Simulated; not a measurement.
# CH₃BFNO: one molecule under many settings

Aim: run CH₃BFNO under a spread of inputs, and see what each costs and gives.

Computed with an electronic-structure code, Gaussian basis. Level: the settings change from run to run.

**1. The molecule**

The structure was relaxed beforehand with PBE0-D4 in a triple-zeta def2 set.

SMILES `NC1(F)BO1`, 8 atoms, charge 0, spin multiplicity 1.

Atoms are counted from 1 here; the program's logs count them from 0.

Bond lengths: N1–C2 1.387 Å, N1–H6 1.009 Å, N1–H7 1.013 Å, C2–F3 1.372 Å, C2–B4 1.510 Å, C2–O5 1.462 Å, B4–O5 1.335 Å, B4–H8 1.182 Å. Angles: C2–N1–H6 112.2°, C2–N1–H7 112.6°, H6–N1–H7 110.3°, N1–C2–F3 113.8°, N1–C2–B4 127.1°, N1–C2–O5 115.3°, F3–C2–B4 118.6°, F3–C2–O5 108.3°, B4–C2–O5 53.3°, C2–B4–O5 61.5°, C2–B4–H8 160.7°, O5–B4–H8 137.7°, C2–O5–B4 65.2°.

**2. SVWN5/6-31G**

This run has a point charge of 2.00 e beside it.

File in.yaml:

```yaml
crystal:
  periodic: [false, false, false]
  atoms:
    - {symbol: N, position_ang: [-0.430979, 1.148428, 0.184566]}
    - {symbol: C, position_ang: [0.054091, -0.061219, -0.289630]}
    - {symbol: F, position_ang: [0.122120, -0.132661, -1.658333]}
    - {symbol: B, position_ang: [0.337562, -1.307218, 0.515117]}
    - {symbol: O, position_ang: [1.346918, -0.472953, 0.255331]}
    - {symbol: H, position_ang: [-1.439473, 1.170071, 0.211366]}
    - {symbol: H, position_ang: [-0.075323, 1.941583, -0.336157]}
    - {symbol: H, position_ang: [0.177185, -2.343131, 1.061940]}
basis:
  gaussian: {orbitals: 6-31G, point_charges: [{charge: 2.00, position_ang: [5.739, 0.791, -0.345]}]}
hamiltonian: {xc: {name: SVWN5}}
output: {forces: true}
```

Launch:

```console
dft run in.yaml --threads 2 --pin off --events-out ev --progress --plain --max-ram 4352MiB
```

Output (excerpt; [...] marks lines left out):

```text
Functional definition: SVWN5
  name "SVWN5"
  cite "Dirac, Proc. Camb. Phil. Soc. 26, 376 (1930) doi:10.1017/S0305004100016108"
  cite "Slater, Phys. Rev. 81, 385 (1951) doi:10.1103/PhysRev.81.385"
  cite "Vosko, Wilk & Nusair, Can. J. Phys. 58, 1200 (1980) doi:10.1139/p80-159"
[...]
631 factors; integrals over basis functions are off by at most 2.2e-4 eV
[...]
mean field -7952.27457774 eV, -292.2407004868 hartree, gradient 4.4e-5 eV, S^2 0.000000; 0 other end points of the search recorded, 0 dependent functions left out
[...]
reference -7952.27459680 eV, -292.2407011871 hartree; 19, 19 occupied and 32, 32 virtual orbitals, 631 factors
Total energy: -7952.27459680 eV, -292.2407011871 hartree
Atom 0 at    -0.430979     1.148428     0.184566 Å, force     0.248397    -0.900615    -0.502878 eV/Å
Atom 1 at     0.054091    -0.061219    -0.289630 Å, force    -1.747100     1.146983     0.760949 eV/Å
Atom 2 at     0.122120    -0.132661    -1.658333 Å, force     0.241502    -0.160550    -1.522421 eV/Å
Atom 3 at     0.337562    -1.307218     0.515117 Å, force    -1.662803    -1.390789     0.583572 eV/Å
Atom 4 at     1.346918    -0.472953     0.255331 Å, force     3.656544     0.740610     0.215102 eV/Å
Atom 5 at    -1.439473     1.170071     0.211366 Å, force    -0.765945     0.081539     0.519069 eV/Å
Atom 6 at    -0.075323     1.941583    -0.336157 Å, force     0.273062     0.701800    -0.152174 eV/Å
Atom 7 at     0.177185    -2.343131     1.061940 Å, force     0.003693    -0.126291     0.058584 eV/Å
Dipole moment:    -0.666004     0.096630     0.069144 e Å
```

It took 0.6 s on 2 threads of AMD EPYC 7B13, shared host.

Largest force 3.737 eV/Å, dipole 3.25 D.

**3. r2SCANh/cc-pVTZ-DK**

Options: unrestricted orbitals.

in.yaml, as its differences from that of step 2:

```diff
@@ -12,4 +12,4 @@
 basis:
-  gaussian: {orbitals: 6-31G, point_charges: [{charge: 2.00, position_ang: [5.739, 0.791, -0.345]}]}
-hamiltonian: {xc: {name: SVWN5}}
-output: {forces: true}
+  gaussian: {orbitals: cc-pVTZ-DK}
+magnetization: {spin_polarized: true, initial_magnetization: 0}
+hamiltonian: {xc: {name: r2SCANh}}
```

Same command.

Output (excerpt; [...] marks lines left out):

```text
Functional definition: r2SCANh
  name "r2SCANh"
  cite "Bursch, Neugebauer, Ehlert & Grimme, J. Chem. Phys. 156, 134105 (2022) doi:10.1063/5.0086040"
  cite "Furness, Kaplan, Ning, Perdew & Sun, J. Phys. Chem. Lett. 11, 8208 (2020) doi:10.1021/acs.jpclett.0c02405"
  cite "Furness, Kaplan, Ning, Perdew & Sun, J. Phys. Chem. Lett. 11, 9248 (2020) doi:10.1021/acs.jpclett.0c03077"
  parent r2scan
[...]
1049 factors; their error is unknown
[...]
mean field -8019.46644806 eV, -294.7099561766 hartree, gradient 8.1e-5 eV, S^2 0.000000; 0 other end points of the search recorded, 0 dependent functions left out
reference -8019.46645863 eV, -294.7099565649 hartree; 19, 19 occupied and 173, 173 virtual orbitals, 1049 factors
Total energy: -8019.46645863 eV, -294.7099565649 hartree
Relativity: scalar
```

Wall time 6.5 s (2 threads of AMD EPYC 7B13, shared host); peak memory 0.53 GiB.

⟨S²⟩ 0.000.

**4. HF/cc-pVTZ-DK**

This run has unrestricted orbitals, a point charge of 0.50 e beside it, high accuracy.

in.yaml, as its differences from that of step 3:

```diff
@@ -12,4 +12,6 @@
 basis:
-  gaussian: {orbitals: cc-pVTZ-DK}
+  gaussian: {orbitals: cc-pVTZ-DK, point_charges: [{charge: 0.50, position_ang: [4.119, -0.511, 0.129]}]}
 magnetization: {spin_polarized: true, initial_magnetization: 0}
-hamiltonian: {xc: {name: r2SCANh}}
+hamiltonian: {xc: {name: HF}}
+accuracy: high
+output: {forces: true}
```

Launched as before.

Output (excerpt; [...] marks lines left out):

```text
Functional definition: HF
  name "HF"
  cite "Fock, Z. Phys. 61, 126 (1930) doi:10.1007/BF01340294"
  parent pbe
[...]
3412 factors; integrals over basis functions are off by at most 3.5e-9 eV
[...]
mean field -7982.33078767 eV, -293.3452458286 hartree, gradient 2.0e-8 eV, S^2 0.000000; 0 other end points of the search recorded, 0 dependent functions left out
[...]
reference -7982.33078767 eV, -293.3452458286 hartree; 19, 19 occupied and 173, 173 virtual orbitals, 3412 factors
Total energy: -7982.33078767 eV, -293.3452458286 hartree
Relativity: scalar
Atom 0 at    -0.430979     1.148428     0.184566 Å, force    -0.238608     0.388610    -0.356410 eV/Å
Atom 1 at     0.054091    -0.061219    -0.289630 Å, force     0.411630    -0.178281    -0.763272 eV/Å
Atom 2 at     0.122120    -0.132661    -1.658333 Å, force    -0.003441     0.053420     1.182973 eV/Å
Atom 3 at     0.337562    -1.307218     0.515117 Å, force     0.248960     0.073408    -0.033871 eV/Å
Atom 4 at     1.346918    -0.472953     0.255331 Å, force    -0.494140    -0.079920    -0.174368 eV/Å
Atom 5 at    -1.439473     1.170071     0.211366 Å, force     0.634311    -0.005449    -0.049095 eV/Å
Atom 6 at    -0.075323     1.941583    -0.336157 Å, force    -0.292402    -0.528053     0.327692 eV/Å
Atom 7 at     0.177185    -2.343131     1.061940 Å, force    -0.017598     0.248565    -0.131953 eV/Å
Dipole moment:    -0.604353     0.039495     0.151194 e Å
```

Wall time 15 s (2 threads of AMD EPYC 7B13, shared host); peak memory 1 GiB.

Largest force 1.184 eV/Å, dipole 3.00 D, ⟨S²⟩ 0.000.

**5. revPBE0/def2-TZVPP**

Set apart from the defaults: a grid of angular degree 23.

in.yaml, as its differences from that of step 4:

```diff
@@ -12,6 +12,4 @@
 basis:
-  gaussian: {orbitals: cc-pVTZ-DK, point_charges: [{charge: 0.50, position_ang: [4.119, -0.511, 0.129]}]}
-magnetization: {spin_polarized: true, initial_magnetization: 0}
-hamiltonian: {xc: {name: HF}}
-accuracy: high
+  gaussian: {orbitals: def2-TZVPP, final_grid: {core_spheres: 8, valence_spheres: 7, degree: 23}}
+hamiltonian: {xc: {name: revPBE0}}
 output: {forces: true}
```

The command is unchanged.

Output (excerpt; [...] marks lines left out):

```text
Functional definition: revPBE0
  name "revPBE0"
  cite "Zhang & Yang, Phys. Rev. Lett. 80, 890 (1998) doi:10.1103/PhysRevLett.80.890"
  cite "Adamo & Barone, J. Chem. Phys. 110, 6158 (1999) doi:10.1063/1.478522"
  cite "Perdew, Burke & Ernzerhof, Phys. Rev. Lett. 77, 3865 (1996) doi:10.1103/PhysRevLett.77.3865"
[...]
988 factors; their error is unknown
[...]
mean field -8015.16632804 eV, -294.5519296807 hartree, gradient 2.9e-5 eV, S^2 0.000000; 0 other end points of the search recorded, 0 dependent functions left out
[...]
reference -8015.16636357 eV, -294.5519309863 hartree; 19, 19 occupied and 178, 178 virtual orbitals, 988 factors
Total energy: -8015.16636357 eV, -294.5519309863 hartree
Atom 0 at    -0.430979     1.148428     0.184566 Å, force    -0.077305     0.193573     0.088427 eV/Å
Atom 1 at     0.054091    -0.061219    -0.289630 Å, force    -0.060399    -0.047777    -0.012441 eV/Å
Atom 2 at     0.122120    -0.132661    -1.658333 Å, force    -0.002902    -0.018517    -0.199155 eV/Å
Atom 3 at     0.337562    -1.307218     0.515117 Å, force    -0.091357    -0.165749     0.079530 eV/Å
Atom 4 at     1.346918    -0.472953     0.255331 Å, force     0.242658     0.049559     0.037428 eV/Å
Atom 5 at    -1.439473     1.170071     0.211366 Å, force     0.027976     0.017356    -0.014937 eV/Å
Atom 6 at    -0.075323     1.941583    -0.336157 Å, force    -0.034346    -0.014400     0.014261 eV/Å
Atom 7 at     0.177185    -2.343131     1.061940 Å, force    -0.004325    -0.014045     0.006889 eV/Å
Dipole moment:    -0.381009     0.080308     0.122167 e Å
```

Wall time 2.3 s (2 threads of AMD EPYC 7B13, shared host).

Largest force 0.250 eV/Å, dipole 1.96 D.

**6. wB97X/STO-3G**

This run has density fitting with def2-universal-jkfit, finite nuclei, the search for lower states set to light.

in.yaml, as its differences from that of step 5:

```diff
@@ -12,4 +12,5 @@
 basis:
-  gaussian: {orbitals: def2-TZVPP, final_grid: {core_spheres: 8, valence_spheres: 7, degree: 23}}
-hamiltonian: {xc: {name: revPBE0}}
+  gaussian: {orbitals: STO-3G, fitting: {mean_field: def2-universal-jkfit}, nuclear_model: gaussian}
+hamiltonian: {xc: {name: wB97X}}
+scf: {lower_state_search: light}
 output: {forces: true}
```

Launched as before.

Output (excerpt; [...] marks lines left out):

```text
Functional definition: wB97X
  name "wB97X"
  cite "Chai & Head-Gordon, J. Chem. Phys. 128, 084106 (2008) doi:10.1063/1.2834918"
  cite "Becke, J. Chem. Phys. 107, 8554 (1997) doi:10.1063/1.475007"
[...]
  # The coefficients of nought are those of the uniform gas.
[...]
      + exact_x_lr(omega)
[...]
      + integral(e_c_pw_opposite_spin*poly(b97_u_opposite, 1, cos1, cos2, cos3, cos4))
435 factors; integrals over basis functions are off by at most 5.8e-3 eV
435 factors; integrals over basis functions are off by at most 3.0e-7 eV
[...]
mean field -7905.39240011 eV, -290.5178122367 hartree, gradient 3.1e-5 eV, S^2 0.000000; 0 other end points of the search recorded, 0 dependent functions left out
[...]
reference -7905.39238511 eV, -290.5178116853 hartree; 19, 19 occupied and 9, 9 virtual orbitals, 435 factors
Total energy: -7905.39238511 eV, -290.5178116853 hartree
Atom 0 at    -0.430979     1.148428     0.184566 Å, force    -0.053144     1.449856     2.128280 eV/Å
Atom 1 at     0.054091    -0.061219    -0.289630 Å, force    -0.844300    -1.485964    -1.515704 eV/Å
Atom 2 at     0.122120    -0.132661    -1.658333 Å, force    -0.045878    -0.079718    -1.611115 eV/Å
Atom 3 at     0.337562    -1.307218     0.515117 Å, force    -0.541825    -1.617823     1.091027 eV/Å
Atom 4 at     1.346918    -0.472953     0.255331 Å, force     2.704774    -0.170862     0.922237 eV/Å
Atom 5 at    -1.439473     1.170071     0.211366 Å, force    -1.612670     0.153831     0.117438 eV/Å
Atom 6 at    -0.075323     1.941583    -0.336157 Å, force     0.391896     1.189911    -0.816236 eV/Å
Atom 7 at     0.177185    -2.343131     1.061940 Å, force     0.001147     0.560769    -0.315928 eV/Å
Dipole moment:    -0.265405     0.116012    -0.087256 e Å
```

It took 1.1 s on 2 threads of AMD EPYC 7B13, shared host.

Largest force 2.863 eV/Å, dipole 1.45 D.

**7. PBEsol/cc-pVTZ**

Set apart from the defaults: charge +1, multiplicity 2, D4 dispersion, the search for lower states set to off.

in.yaml, as its differences from that of step 6:

```diff
@@ -12,5 +12,6 @@
 basis:
-  gaussian: {orbitals: STO-3G, fitting: {mean_field: def2-universal-jkfit}, nuclear_model: gaussian}
-hamiltonian: {xc: {name: wB97X}}
-scf: {lower_state_search: light}
-output: {forces: true}
+  gaussian: {orbitals: cc-pVTZ}
+total_charge: 1
+magnetization: {spin_polarized: true, initial_magnetization: 1}
+hamiltonian: {xc: {name: PBEsol}, dispersion: d4}
+scf: {lower_state_search: off}
```

The command is unchanged.

Output (excerpt; [...] marks lines left out):

```text
Functional definition: PBEsol
  name "PBEsol"
  cite "Perdew et al., Phys. Rev. Lett. 100, 136406 (2008) doi:10.1103/PhysRevLett.100.136406"
  cite "Perdew, Burke & Ernzerhof, Phys. Rev. Lett. 77, 3865 (1996) doi:10.1103/PhysRevLett.77.3865"
  parent pbesol
[...]
1044 factors; their error is unknown
[...]
mean field -7971.71479637 eV, -292.9551153441 hartree, gradient 4.4e-6 eV, S^2 0.751615; 0 other end points of the search recorded, 0 dependent functions left out
reference -7971.71482724 eV, -292.9551164787 hartree; 19, 18 occupied and 173, 174 virtual orbitals, 1044 factors
Total energy: -7971.74755989 eV, -292.9563193815 hartree
Checks for a lower state left out: stability, starts, cluster_reference, orbital_swaps, neighbouring_geometries, increment
```

It took 2 s on 2 threads of AMD EPYC 7B13, shared host.

⟨S²⟩ 0.752.

**8. RPA/STO-3G**

Set apart from the defaults: density fitting with cc-pVTZ-jkfit.

in.yaml, as its differences from that of step 7:

```diff
@@ -12,6 +12,4 @@
 basis:
-  gaussian: {orbitals: cc-pVTZ}
-total_charge: 1
-magnetization: {spin_polarized: true, initial_magnetization: 1}
-hamiltonian: {xc: {name: PBEsol}, dispersion: d4}
-scf: {lower_state_search: off}
+  gaussian: {orbitals: STO-3G, fitting: {mean_field: cc-pVTZ-jkfit}}
+hamiltonian: {xc: {name: HSE06}}
+correlation: {method: rpa}
```

The command is unchanged.

Output (excerpt; [...] marks lines left out):

```text
Functional definition: HSE06
  name "HSE06"
  cite "Heyd, Scuseria & Ernzerhof, J. Chem. Phys. 118, 8207 (2003) doi:10.1063/1.1564060"
  cite "Krukau, Vydrov, Izmaylov & Scuseria, J. Chem. Phys. 125, 224106 (2006) doi:10.1063/1.2404663"
  cite "Heyd & Scuseria, J. Chem. Phys. 120, 7274 (2004) doi:10.1063/1.1668634"
  cite "Ernzerhof & Perdew, J. Chem. Phys. 109, 3313 (1998) doi:10.1063/1.476928"
  cite "Perdew, Burke & Ernzerhof, Phys. Rev. Lett. 77, 3865 (1996) doi:10.1103/PhysRevLett.77.3865"
  parent pbe
[...]
  # The whole range is PBE's own exchange, as in plane waves. The composition of these papers is wPBEh.
[...]
485 factors; integrals over basis functions are off by at most 7.9e-4 eV
485 factors; integrals over basis functions are off by at most 1.8e-7 eV
[...]
mean field -7898.51087707 eV, -290.2649209295 hartree, gradient 1.7e-6 eV, S^2 0.000000; 0 other end points of the search recorded, 0 dependent functions left out
5 core orbitals not correlated: weight in the atoms' cores, before any rotation towards them, 1.000 or more for the frozen orbitals, at most 0.000 for the correlated occupied ones
reference -7866.97615298 eV, -289.1060411940 hartree; 14, 14 occupied and 9, 9 virtual orbitals, 485 factors
Total energy: -7876.80779190 eV, -289.4673472603 hartree
```

It took 0.65 s on 2 threads of AMD EPYC 7B13, shared host.

**9. B3LYP5/cc-pVDZ**

This run has charge -1, multiplicity 2, high accuracy.

in.yaml, as its differences from that of step 8:

```diff
@@ -12,4 +12,7 @@
 basis:
-  gaussian: {orbitals: STO-3G, fitting: {mean_field: cc-pVTZ-jkfit}}
-hamiltonian: {xc: {name: HSE06}}
-correlation: {method: rpa}
+  gaussian: {orbitals: cc-pVDZ}
+total_charge: -1
+magnetization: {spin_polarized: true, initial_magnetization: 1}
+hamiltonian: {xc: {name: B3LYP5}}
+accuracy: high
+output: {forces: true}
```

The command is unchanged.

Output (excerpt; [...] marks lines left out):

```text
Functional definition: B3LYP5
  name "B3LYP5"
  cite "Stephens, Devlin, Chabalowski & Frisch, J. Phys. Chem. 98, 11623 (1994) doi:10.1021/j100096a001"
  cite "Becke, Phys. Rev. A 38, 3098 (1988) doi:10.1103/PhysRevA.38.3098"
  cite "Lee, Yang & Parr, Phys. Rev. B 37, 785 (1988) doi:10.1103/PhysRevB.37.785"
  cite "Vosko, Wilk & Nusair, Can. J. Phys. 58, 1200 (1980) doi:10.1139/p80-159"
[...]
1959 factors; integrals over basis functions are off by at most 3.5e-9 eV
[...]
mean field -8010.22183518 eV, -294.3702229194 hartree, gradient 8.2e-8 eV, S^2 0.753231; 3 other end points of the search recorded, 0 dependent functions left out
[...]
reference -8010.22187221 eV, -294.3702242802 hartree; 20, 19 occupied and 65, 66 virtual orbitals, 1959 factors
Total energy: -8010.22187221 eV, -294.3702242802 hartree
Atom 0 at    -0.430979     1.148428     0.184566 Å, force     0.111156     0.522423     0.714627 eV/Å
Atom 1 at     0.054091    -0.061219    -0.289630 Å, force     0.375857    -1.915649     1.552528 eV/Å
Atom 2 at     0.122120    -0.132661    -1.658333 Å, force     0.016639     0.647262    -1.884988 eV/Å
Atom 3 at     0.337562    -1.307218     0.515117 Å, force    -3.312196    -2.907924     1.244296 eV/Å
Atom 4 at     1.346918    -0.472953     0.255331 Å, force     3.307837     3.300188    -1.096237 eV/Å
Atom 5 at    -1.439473     1.170071     0.211366 Å, force    -0.402971     0.064891    -0.106655 eV/Å
Atom 6 at    -0.075323     1.941583    -0.336157 Å, force     0.085065     0.733033    -0.587472 eV/Å
Atom 7 at     0.177185    -2.343131     1.061940 Å, force    -0.181386    -0.444225     0.163903 eV/Å
Dipole moment:    -0.343221     0.890247    -0.523965 e Å
```

It took 7 s on 2 threads of AMD EPYC 7B13, shared host.

Largest force 4.799 eV/Å, ⟨S²⟩ 0.753.

**10. PBE/def2-mTZVPP**

Options: D3(BJ) with three-body dispersion.

in.yaml, as its differences from that of step 9:

```diff
@@ -12,7 +12,4 @@
 basis:
-  gaussian: {orbitals: cc-pVDZ}
-total_charge: -1
-magnetization: {spin_polarized: true, initial_magnetization: 1}
-hamiltonian: {xc: {name: B3LYP5}}
-accuracy: high
+  gaussian: {orbitals: def2-mTZVPP}
+hamiltonian: {xc: {name: PBE}, dispersion: d3bjatm}
 output: {forces: true}
```

Launched as before.

Output (excerpt; [...] marks lines left out):

```text
Functional definition: PBE
  name "PBE"
  cite "Perdew, Burke & Ernzerhof, Phys. Rev. Lett. 77, 3865 (1996) doi:10.1103/PhysRevLett.77.3865"
  parent pbe
[...]
989 factors; their error is unknown
[...]
mean field -8009.95999721 eV, -294.3606005517 hartree, gradient 5.0e-5 eV, S^2 0.000000; 0 other end points of the search recorded, 0 dependent functions left out
[...]
reference -8009.96003276 eV, -294.3606018580 hartree; 19, 19 occupied and 106, 106 virtual orbitals, 989 factors
Total energy: -8010.07867890 eV, -294.3649620232 hartree
Atom 0 at    -0.430979     1.148428     0.184566 Å, force     0.120363     0.066108     0.429670 eV/Å
Atom 1 at     0.054091    -0.061219    -0.289630 Å, force    -0.652287     0.071722     0.303214 eV/Å
Atom 2 at     0.122120    -0.132661    -1.658333 Å, force     0.056647    -0.080977    -0.978195 eV/Å
Atom 3 at     0.337562    -1.307218     0.515117 Å, force    -0.413269    -0.386428     0.173549 eV/Å
Atom 4 at     1.346918    -0.472953     0.255331 Å, force     1.179488     0.097463     0.221281 eV/Å
Atom 5 at    -1.439473     1.170071     0.211366 Å, force    -0.418648     0.021659     0.009937 eV/Å
Atom 6 at    -0.075323     1.941583    -0.336157 Å, force     0.121618     0.346078    -0.224664 eV/Å
Atom 7 at     0.177185    -2.343131     1.061940 Å, force     0.006088    -0.135624     0.065208 eV/Å
Dipole moment:    -0.356344     0.107742     0.108844 e Å
```

It took 1.3 s on 2 threads of AMD EPYC 7B13, shared host.

Largest force 1.204 eV/Å, dipole 1.86 D.

**11. The runs in one table**

```tsv
level	charge	multiplicity	geometry	functions	energy (eV)	time
SVWN5/6-31G	0	1	relaxed, point charge	51	-7952.275	0.6 s
r2SCANh/cc-pVTZ-DK	0	1	relaxed	192	-8019.466	6.5 s
HF/cc-pVTZ-DK	0	1	relaxed, point charge	192	-7982.331	15 s
revPBE0/def2-TZVPP	0	1	relaxed	197	-8015.166	2.3 s
wB97X/STO-3G	0	1	relaxed	28	-7905.392	1.1 s
PBEsol/cc-pVTZ	1	2	relaxed	192	-7971.748	2 s
RPA/STO-3G	0	1	relaxed	28	-7876.808	0.65 s
B3LYP5/cc-pVDZ	-1	2	relaxed	85	-8010.222	7 s
PBE/def2-mTZVPP	0	1	relaxed	125	-8010.079	1.3 s
```

**12. Summary of results**

| quantity | value |
| --- | --- |
| runs | 9 |
| quickest | SVWN5/6-31G, 0.6 s |
| slowest | HF/cc-pVTZ-DK, 15 s |
| spread of total energies, same state and geometry | 142.7 eV |
| dipole, same state and geometry | 1.45 to 1.96 D |

**Reading.** HF/cc-pVTZ-DK took 24 times as long as SVWN5/6-31G. The jobs differ in tasks and options as well as level. The totals spread over 143 eV; they can't be compared across methods or bases. At the PBE0-D4/def2-TZVP geometry and in the same state, runs without warnings or point charges leave forces up to 2.86 eV/Å (wB97X/STO-3G). At that geometry and state the dipole changes by 35 % between the lowest and highest value.
